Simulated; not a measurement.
**WC (Qusongite) (100): surface energy and levels**

Aim: for WC (Qusongite), compute energy, relaxation and work function or band edges of the (100) face.

Method: DFT PBE, scalar-relativistic, plane waves, PAW.

### 1 The starting structure

Symmetry: P-6m2, No. 187, hexagonal system. The conventional cell has a = 2.922 Å, b = 2.922 Å, c = 2.847 Å, α = 90.00°, β = 90.00°, γ = 120.00°. W (site symmetry -6m2) has 6 C at 2.21 Å as nearest neighbours. C (site symmetry -6m2) is surrounded by 6 W at 2.21 Å.

As a file:

```cif
data_structure
_symmetry_space_group_name_H-M 'P 1'
_symmetry_Int_Tables_number 1
_cell_length_a 2.9217
_cell_length_b 2.9217
_cell_length_c 2.8471
_cell_angle_alpha 90.000
_cell_angle_beta 90.000
_cell_angle_gamma 120.000
_cell_volume 21.05
loop_
_atom_site_label
_atom_site_type_symbol
_atom_site_fract_x
_atom_site_fract_y
_atom_site_fract_z
_atom_site_occupancy
W1 W 0.00000 0.00000 0.00000 1
C1 C 0.66667 0.33333 0.50000 1
```

It is the result of an earlier relaxation at this level (volume 10.52 Å³/atom; gap on the mesh: none (metal)).

### 2 The bulk in the cell of the plane

input.yaml reads:

```yaml
crystal:
  lattice:
    - [2.8470525736, 0.0, 0.0]
    - [0.0, 2.9216789205, 0.0]
    - [0.0, -1.4608394603, 2.5302481669]
  atoms:
    - { symbol: W, position: [0.0, 0.0, 0.0] }
    - { symbol: C, position: [0.5, 0.3333333333, 0.6666666667] }
basis:
  ecutwfc: 420
kpoints:
  mp_grid: { grid: [12, 12, 14] }
hamiltonian:
  xc: pbe
scf:
  occupations: { method: gaussian, width: 0.1 }
output:
  forces: true
  stress: true
  eigenvalues: true
  write_density: true
  write_potential: true
  elf: true
  volumetric_format: npy
```

Launch:

```
$ dft run input.yaml --threads 1 --pin off --max-ram 2560MiB --backend cpu --events-out ev --progress --plain --runs-dir out
```

Log:

```text
[... 32 lines left out ...]
SCF 1 converged in 6 iterations: F = -10636.060602 eV  dr2 = 2.39e-9
SCF converged after 6 iterations
Free energy (F): -10636.060602 eV
Harris-Foulkes:  -10636.060602 eV  (|F-HF|=1.41e-9)
Internal energy: -10636.059277 eV  (E = F + TS)
E sigma→0 (E₀):  -10636.059939 eV
Entropy (-TS):   -0.001326 eV (-0.663 meV/atom)
Fermi energy:    20.232386 eV
--- Per-component energies (eV) ---
  E_band       = -64.103976
  E_kinetic    = 540.755647
  E_local      = -674.945529  (includes V_loc(G=0)·N_el)
  E_nonlocal   = 25.346237
  E_hartree    = 237.818343
  E_xc         = -316.192331
  E_vxc        = -299.967162  (∫ρ·V_xc dr)
  E_paw        = -8661.047030  (= ΣΔE_a)
  E_vpaw       = -130.928595  (= ΣTr[D̂ρ^β])
  E_aug_tail   = -0.000056  (compensation charges beyond the density's cutoff)
  E_ewald      = -1787.794557
  E_smearing   = -0.001326  (= −TS)
  E_closure    = 0.000000  (closes the sum)
  Σ components = -10636.060602   (vs F -10636.060602, Δ=0.00e0)
--- Forces (eV/Å), atoms counted from 1 ---
  atom   1  W     -0.00000000     0.00048910     0.00248711
  atom   2  C     -0.00000000    -0.00048984    -0.00248757
  max |Σ_I F_I| component: 7.44e-7 eV/Å
--- Stress (GPa, compression-positive) ---
        0.049583      -0.000000      -0.000000
       -0.000000       0.131030       0.060385
       -0.000000       0.060385       0.073628
  P = ⅓ Tr σ = 0.0847 GPa (0.847 kbar)
--- Band table (eV; the first three rows and the last of 602) ---
  k-point 0: bands = ["-53.7105", "-17.7236", "-17.6314", "-17.6309", "5.9160", "16.0216", "16.9612", "16.9614", "20.3496", "23.4228", "23.4231", "25.7934", "25.7935"]
  k-point 1: bands = ["-53.7078", "-17.7185", "-17.6715", "-17.6402", "6.0475", "16.0610", "16.7793", "17.0845", "19.9535", "23.3759", "23.8630", "25.5155", "25.7009"]
  k-point 2: bands = ["-53.7002", "-17.7831", "-17.7040", "-17.6657", "6.4253", "15.8368", "16.6707", "17.4382", "19.1609", "23.2467", "24.7607", "24.8550", "25.4629"]
  k-point 601: bands = ["-53.6182", "-18.2940", "-18.2753", "-17.7363", "9.0541", "13.8850", "15.9929", "16.1053", "20.5213", "24.5825", "25.4543", "26.7627", "29.2832"]
```

Run time: 18 s. Hardware: 1 thread of Intel Xeon at 2.70GHz, shared host; peak memory 0.49 GiB.

Bulk reference and slab share their plane, in-plane mesh and smearing. Its energy with the smearing taken to zero: -5318.0300 eV/atom.

### 3 Cutting the (100) slab

Planes are indexed in the bulk's conventional cell (P-6m2 (No. 187)), a = 2.922 Å, b = 2.922 Å, c = 2.847 Å, α = 90.00°, β = 90.00°, γ = 120.00°.

The slab is a (100) slab, 5.9 Å thick as cut, with 15 Å of vacuum; its outer planes are W (top) and C (bottom).

The slab as cut. Its planes from the bottom up:

```
plane  atoms per cell  height over the lowest (Å)
    1               C                        0.00
    2               W                        0.84
    3               C                        2.53
    4               W                        3.37
    5               C                        5.06
    6               W                        5.90
```

### 4 The slab as cut, atoms at the bulk's places

A dipole layer in the vacuum cancels the field that periodic copies would set up if the slab's two faces differ.

input.yaml reads:

```yaml
crystal:
  lattice:
    - [2.8470525736, 0.0, 0.0]
    - [0.0, 2.9216789205, 0.0]
    - [0.0, 0.0, 20.9039123893]
  atoms:
    - { symbol: C, position: [0.5, 0.0, 0.3587845117] }
    - { symbol: W, position: [0.0, 0.5, 0.3991317941] }
    - { symbol: C, position: [0.5, 0.5, 0.4798263588] }
    - { symbol: W, position: [0.0, 0.0, 0.5201736412] }
    - { symbol: C, position: [0.5, 0.0, 0.6008682059] }
    - { symbol: W, position: [0.0, 0.5, 0.6412154883] }
basis:
  ecutwfc: 420
kpoints:
  mp_grid: { grid: [12, 12, 1] }
hamiltonian:
  xc: pbe
scf:
  occupations: { method: gaussian, width: 0.1 }
output:
  forces: true
  stress: true
  eigenvalues: true
  write_density: true
  write_potential: true
  elf: true
  volumetric_format: npy
efield:
  axis: 3
  dipole_correction: true
```

Launch:

```
$ dft run input.yaml --threads 1 --pin off --max-ram 2560MiB --backend cpu --events-out ev --progress --plain --runs-dir out
```

Log:

```text
Warning: RAYON_NUM_THREADS=1 ignored (pool sized by the plan → 1); use --threads N
Engine: dft, x86_64-unknown-linux-gnu
Pseudopotentials: kind: paw
Pseudopotential: C, paw, valence charge 4, recommended cutoff 420 eV (normal), C.paw
Pseudopotential: W, paw, valence charge 14, recommended cutoff 420 eV (normal), W.paw
Functional definition: PBE
  parameter kappa = 0.804
  parameter beta = 0.06672455060314922
  exchange = pbe_x(kappa = kappa, mu = beta*pi^2/3)
  correlation = pbe_c(beta = beta)
Crystal: 6 atoms, lattice volume = 173.882 Å³
Basis set: ecut = 420 eV, 3393 PW (Γ), exchange–correlation on 40×40×288 points (8 copies of the dense FFT grid, shifted against one another)
Bands: 33, of which v1, the nominal top of the filled ones, is band 27 counted from 1 (26 counted from 0)
Symmetry: 4 space group operations
Space group: Pmm2 (ITA 25), of the structure as read, at distance tolerance 5.6e-5 Å
k-points: 49 of 144
Non-local potential: C, projectors of the file, l = 0: 2, l = 1: 2, l = 2: 1
Non-local potential: W, projectors of the file, l = 0: 3, l = 1: 2, l = 2: 2, l = 3: 1
PAW form: soft (Blöchl's): semilocal exchange-correlation on the pseudo side does not see the compensation charge
PAW one-centre angular grid: C, 110 points (default); XC on 64 Gauss nodes
PAW one-centre angular grid: W, 590 points (default); XC on 64 Gauss nodes
Initial density: superposition of atomic densities (neutral atoms: chi_scale 0, normalization atom), corrected by the library's trained network
Initial wavefunctions: pseudopotential atomic-orbital guess
Functional: x = pbe(κ = 0.804, μ = 0.2195149727645171), c = pbe(β = 0.06672455060314922)
SCF iter   1: F=—  HF=-31904.354084 eV  |F-HF|=—  |Δ(HF+E_count)|=         —  Δρ=1.91e-2  dr2=1.43e1  ethr=1.77e-3  p=0.007 e·Å  D=7.27e-3 V/Å  ΔV_dip=-0.15 eV  dr2_dipole=6.64e0  V_vac-E_F(+/−)=5.66/5.82 eV  ⟨swp⟩=8.0  Hψ=8717  notcnv=0
efield: sawtooth ramp at fractional position 0.9500 (placed from the atoms, in the widest stretch of the axis that holds none; the zero of the levels goes with the place), width 0.1000; the density the first Hamiltonian is built on has a dipole p = 0.007 e·Å; the dipole correction subtracts the counter field D = 7.27e-3 V/Å, which shifts the + side's vacuum level by -0.15 eV against the − side's; the planar-averaged density in the ramp window peaks in size at 8.4e-5 e/Å³
preconditioner: auto → LDOS  [metal: Δε(μ)=0.004 eV  Ē_g=7.319 eV  σ=0.100 eV  W_gap=0.02  n_scr=30 (ndim 8)  ℏωp=15.4 eV  f_vac=0.551  D(μ)=3.95/eV (n_scr^D=12)  β→1.0]
SCF iter   2: F=—  HF=-31904.046263 eV  |F-HF|=—  |Δ(HF+E_count)|=   3.08e-1  Δρ=5.99e-3  dr2=1.84e-1  ethr=1.77e-3  p=0.032 e·Å  D=3.34e-2 V/Å  ΔV_dip=-0.70 eV  dr2_dipole=3.21e-2  V_vac-E_F(+/−)=5.23/5.93 eV  ⟨swp⟩=2.6  Hψ=2362  notcnv=0  defer=66
SCF iter   3: F=—  HF=-31904.036246 eV  |F-HF|=—  |Δ(HF+E_count)|=   1.00e-2  Δρ=2.32e-3  dr2=2.98e-2  ethr=3.41e-4  p=0.031 e·Å  D=3.20e-2 V/Å  ΔV_dip=-0.67 eV  dr2_dipole=1.13e-2  V_vac-E_F(+/−)=5.24/5.91 eV  ⟨swp⟩=2.0  Hψ=2443  notcnv=0  defer=67
SCF iter   4: F=—  HF=-31904.035179 eV  |F-HF|=—  |Δ(HF+E_count)|=   1.07e-3  Δρ=7.74e-4  dr2=6.17e-3  ethr=5.52e-5  p=0.032 e·Å  D=3.33e-2 V/Å  ΔV_dip=-0.70 eV  dr2_dipole=2.91e-3  V_vac-E_F(+/−)=5.24/5.94 eV  ⟨swp⟩=2.0  Hψ=2143  notcnv=0  defer=67
SCF iter   5: F=—  HF=-31904.035160 eV  |F-HF|=—  |Δ(HF+E_count)|=   1.92e-5  Δρ=2.44e-4  dr2=3.48e-4  ethr=1.14e-5  p=0.032 e·Å  D=3.36e-2 V/Å  ΔV_dip=-0.70 eV  dr2_dipole=7.28e-5  V_vac-E_F(+/−)=5.24/5.95 eV  ⟨swp⟩=1.3  Hψ=1709  notcnv=0  defer=67
SCF iter   6: F=—  HF=-31904.035229 eV  |F-HF|=—  |Δ(HF+E_count)|=   6.88e-5  Δρ=9.69e-5  dr2=5.15e-5  ethr=6.44e-7  p=0.032 e·Å  D=3.36e-2 V/Å  ΔV_dip=-0.70 eV  dr2_dipole=1.41e-5  V_vac-E_F(+/−)=5.25/5.95 eV  ⟨swp⟩=2.2  Hψ=2288  notcnv=0  defer=67
SCF iter   7: F=—  HF=-31904.035219 eV  |F-HF|=—  |Δ(HF+E_count)|=   1.04e-5  Δρ=3.48e-5  dr2=5.50e-6  ethr=9.53e-8  p=0.032 e·Å  D=3.36e-2 V/Å  ΔV_dip=-0.70 eV  dr2_dipole=1.95e-6  V_vac-E_F(+/−)=5.25/5.95 eV  ⟨swp⟩=2.4  Hψ=2491  notcnv=0  defer=67
SCF iter   8: F=—  HF=-31904.035220 eV  |F-HF|=—  |Δ(HF+E_count)|=   1.34e-6  Δρ=1.08e-5  dr2=1.49e-7  ethr=1.02e-8  p=0.032 e·Å  D=3.36e-2 V/Å  ΔV_dip=-0.70 eV  dr2_dipole=9.52e-10  V_vac-E_F(+/−)=5.25/5.95 eV  ⟨swp⟩=2.2  Hψ=2443  notcnv=0  defer=67
SCF iter   9: F=-31904.035220 eV  HF=-31904.035220 eV  |F-HF|=1.22e-8  |Δ(HF+E_count)|=   2.09e-7  Δρ=3.85e-6  dr2=5.55e-8  ethr=1.85e-10  p=0.032 e·Å  D=3.36e-2 V/Å  ΔV_dip=-0.70 eV  dr2_dipole=1.83e-8  V_vac-E_F(+/−)=5.25/5.95 eV  ⟨swp⟩=21.8  Hψ=15953  notcnv=0
SCF 1 converged in 9 iterations: F = -31904.035220 eV  dr2 = 5.55e-8
WARN: The output density's exchange-correlation potential varies sharply where the density is thin. Do not read a vacuum level from v_tot or v_xc, or from such a field of the output density. On a cell that repeats whose density bears no net charge and no dipole along the vacuum's axis use v_es (v_loc + v_h of the components); under efield.dipole_correction with no amplitude use v_es + v_field, which holds any external_charges[].barrier, or the levels of the report's work_function block, which leave it out; under a non-zero efield.amplitude the vacuum is tilted and has no level; on a cell that repeats and bears such a dipole with no correction it is tilted too, and efield.dipole_correction with no amplitude gives each side of its ramp a level where efield: is served; in a cell that repeats whose density bears a net charge (total_charge, or a fill off its count) it is curved and has none; of a slab under crystal.periodic whose density bears no net charge use v_es, which has a level on each side, short of where the two are joined; of another it falls or rises all the way out and has none; of a slab beside external_charges read slab_vacuum_level instead, which it has where they leave it neutral. The grid or the basis barely resolves most such structure, and the values can differ between equally converged runs; as a rule a tighter scf.convergence.dr2_threshold does not remove it. Where the density itself ripples (under the LDA too) a higher basis.ecutwfc lessens it. The files hold the spikes' plane waves up to the density's cutoff. Files: v_tot_of_output_density and the like, and their columns of v_z.tsv (output.write_potential); v_xc_of_output_density and the like, and their columns of v_comp_z.tsv (output.write_potential_components). Measured: with its Gaussian average of σ = 0.25 Å subtracted twice, the exchange-correlation potential is over 0.1 eV at 3 of the grid points where the equally averaged density (valence and model cores) is under 1e-3 e/Å³, and 0.137 eV at the most among them, at an averaged density of 1.7e-7 e/Å³. The input density's (outcome.potential() and, of a run that writes arrays, v_tot and v_xc) is over 0.1 eV, so measured, at 94 points of its own thin density, 0.152 eV at the most. See output.write_potential in the manual, Limitations
SCF converged after 9 iterations
Free energy (F): -31904.035220 eV
Harris-Foulkes:  -31904.035220 eV  (|F-HF|=1.22e-8)
Internal energy: -31904.012375 eV  (E = F + TS)
E sigma→0 (E₀):  -31904.023798 eV
Entropy (-TS):   -0.022845 eV (-3.808 meV/atom)
Fermi energy:    3.906356 eV
Dipole field:    D = 0.033407 V/Å  (p = 0.032102 e·Å, saw-weighted, corrected)
Work function:   Φ+ = 5.2536 eV   Φ− = 5.9520 eV
Levels:          The Fermi level and band energies are counted from a zero that moves with the ramp; work functions are not
--- Per-component energies (eV) ---
  E_band       = -1065.136955
  E_kinetic    = 1608.227780
  E_local      = -48153.225566  (includes V_loc(G=0)·N_el)
  E_nonlocal   = 79.203801
  E_hartree    = 23342.127243
  E_xc         = -941.900849
  E_vxc        = -890.950683  (∫ρ·V_xc dr)
  E_paw        = -25982.763759  (= ΣΔE_a)
  E_vpaw       = -392.217543  (= ΣTr[D̂ρ^β])
  E_aug_tail   = -0.000146  (compensation charges beyond the density's cutoff)
  E_efield     = 0.000536  (sawtooth field / dipole correction)
  E_vefield    = -0.421572  (∫n·V_field dr)
  E_ewald      = 18144.318584
  E_smearing   = -0.022845  (= −TS)
  E_closure    = 0.000000  (closes the sum)
  Σ components = -31904.035220   (vs F -31904.035220, Δ=0.00e0)
--- Forces (eV/Å), atoms counted from 1 ---
  atom   1  C      0.00000000     0.00000000     2.54484723
  atom   2  W      0.00000000     0.00000000    -2.46674114
  atom   3  C      0.00000000     0.00000000    -0.09474225
  atom   4  W      0.00000000     0.00000000     0.31359873
  atom   5  C      0.00000000     0.00000000     0.51420607
  atom   6  W      0.00000000     0.00000000    -0.81109192
  max |Σ_I F_I| component: 7.67e-5 eV/Å
--- Stress (GPa, compression-positive) ---
       -5.187955       0.000000       0.000000
        0.000000      -5.184554       0.000000
        0.000000       0.000000      -3.178093
  P = ⅓ Tr σ = -4.5169 GPa (-45.169 kbar)
--- Band table (eV; the first three rows and the last of 49) ---
  k-point 0: bands = ["-70.1144", "-70.0749", "-70.0458", "-34.6854", "-34.4216", "-34.1835", "-34.1377", "-34.0974", "-34.0882", "-34.0389", "-33.9783", "-33.9747", "-9.9699", "-8.6263", "-7.3166", "-2.3720", "-1.0427", "0.0041", "0.3771", "0.6664", "0.7767", "0.8988", "1.0455", "2.1588", "2.2700", "3.0761", "3.6236", "4.3490", "6.3232", "6.6982", "6.9739", "7.2641", "7.8838"]
  k-point 1: bands = ["-70.1123", "-70.0729", "-70.0445", "-34.6749", "-34.4266", "-34.2172", "-34.1566", "-34.1165", "-34.0836", "-34.0359", "-34.0076", "-33.9755", "-9.8438", "-8.5136", "-7.1989", "-2.3514", "-1.0928", "-0.0743", "0.3987", "0.5674", "0.7743", "0.9774", "1.1204", "2.0569", "2.2575", "3.2886", "3.5659", "4.0277", "6.0091", "6.4230", "6.7897", "7.3933", "7.8608"]
  k-point 2: bands = ["-70.1066", "-70.0674", "-70.0409", "-34.6472", "-34.4534", "-34.3013", "-34.2211", "-34.1641", "-34.0802", "-34.0709", "-34.0276", "-33.9679", "-9.4841", "-8.2012", "-6.8755", "-2.3167", "-1.3110", "-0.5528", "0.4843", "0.5338", "0.7485", "1.2200", "1.3726", "1.7598", "2.3618", "3.3435", "3.5502", "3.7308", "5.4292", "6.0752", "6.7010", "6.7881", "7.2578"]
  k-point 48: bands = ["-70.0458", "-70.0059", "-69.9901", "-34.6592", "-34.6472", "-34.6423", "-34.6252", "-34.5885", "-34.4517", "-34.2880", "-34.2025", "-34.1687", "-7.2592", "-7.2434", "-6.2881", "-2.1856", "-2.1487", "-1.8278", "-1.5205", "-0.2936", "-0.2289", "0.5011", "1.3887", "2.6587", "3.4138", "3.6158", "5.4787", "5.5326", "6.6959", "7.5780", "8.7658", "8.9438", "8.9723"]
```

Run time: 37 s. Hardware: 1 thread of Intel Xeon at 2.70GHz, shared host; peak memory 0.5 GiB.

From the log: work function 5.25 eV (top face), 5.95 eV (bottom face); dipole along +c 0.032 e·Å per cell.

Plane-averaged electrostatic potential energy of an electron across the slab, counted from the Fermi level:

z (Å), V (eV) and a bar:
```
     1.74       5.95 ##############################
     2.03       5.95 ##############################
     2.32       5.95 ##############################
     2.90       5.95 ##############################
     3.19       5.95 ##############################
     3.48       5.95 ##############################
     3.77       5.95 ##############################
     4.35       5.95 ##############################
     4.65       5.95 ##############################
     4.94       5.94 ##############################
     5.23       5.92 ##############################
     5.52       5.88 ##############################
     6.10       5.53 ##############################
     6.39       4.93 #############################
     6.68       3.44 ###########################
     6.97      -0.37 ######################
     7.55     -13.83 ######
     7.84     -17.59 ##
     8.13     -18.87 
     8.42     -18.58 #
     8.71     -14.59 ######
     9.29      -2.80 ####################
     9.58      -4.20 ##################
     9.87     -10.07 ###########
    10.16     -15.69 ####
    10.74     -19.24 
    11.03     -18.02 #
    11.32     -13.01 #######
    11.61      -6.18 ################
    12.19      -5.67 ################
    12.48     -11.77 #########
    12.77     -16.69 ###
    13.06     -18.71 #
    13.36     -19.25 
    13.94     -11.20 ##########
    14.23      -4.14 ##################
    14.52       0.48 #######################
    14.81       2.77 ##########################
    15.39       4.61 ############################
    15.68       4.93 #############################
    15.97       5.09 #############################
    16.26       5.17 #############################
    16.55       5.21 #############################
    17.13       5.24 #############################
    17.42       5.25 #############################
    17.71       5.25 #############################
    18.00       5.25 #############################
    18.58       5.25 #############################
    18.87       5.25 #############################
    19.16       5.25 #############################
```

Density in a lattice plane of the grid's cell (edges 2.85 and 20.90 Å, at 0.000 of the third edge), which holds C and W.

Ten even steps from '0' (0.00 e/Å³) to '9' (4.96 e/Å³):
```
000000
000000
000000
000000
000000
000000
000000
012321
731113
961016
000000
000000
002320
000000
000000
000000
000000
000000
000000
000000
```
Columns run along the first of these edges and rows up along the second, over one cell in 6 and 20 even steps from the bottom left corner. Atoms in the plane (fractional): C at (0.50, 0.36), W at (0.00, 0.52), C at (0.50, 0.60).

ELF in the same plane.

Ten even steps from '0' (0.00) to '9' (0.72):
```
000000
000000
000000
000000
222222
654445
556765
278087
974847
792329
751015
457775
289298
037873
000000
000000
000000
000000
000000
000000
```
Columns run along the first of these edges and rows up along the second, over one cell in 6 and 20 even steps from the bottom left corner. Atoms in the plane (fractional): C at (0.50, 0.36), W at (0.00, 0.52), C at (0.50, 0.60).

Both are smooth fields of the valence electrons: close to the nuclei they are not physical.

Outside the cores ELF peaks at 0.83 beside C, off the lines to its neighbours, 0.8 Å from C; 0.81 in the shell around C, 0.7 Å from C; 0.63 between the atoms, 1.7 Å from W.

(Part 1 of 2 ends here.)
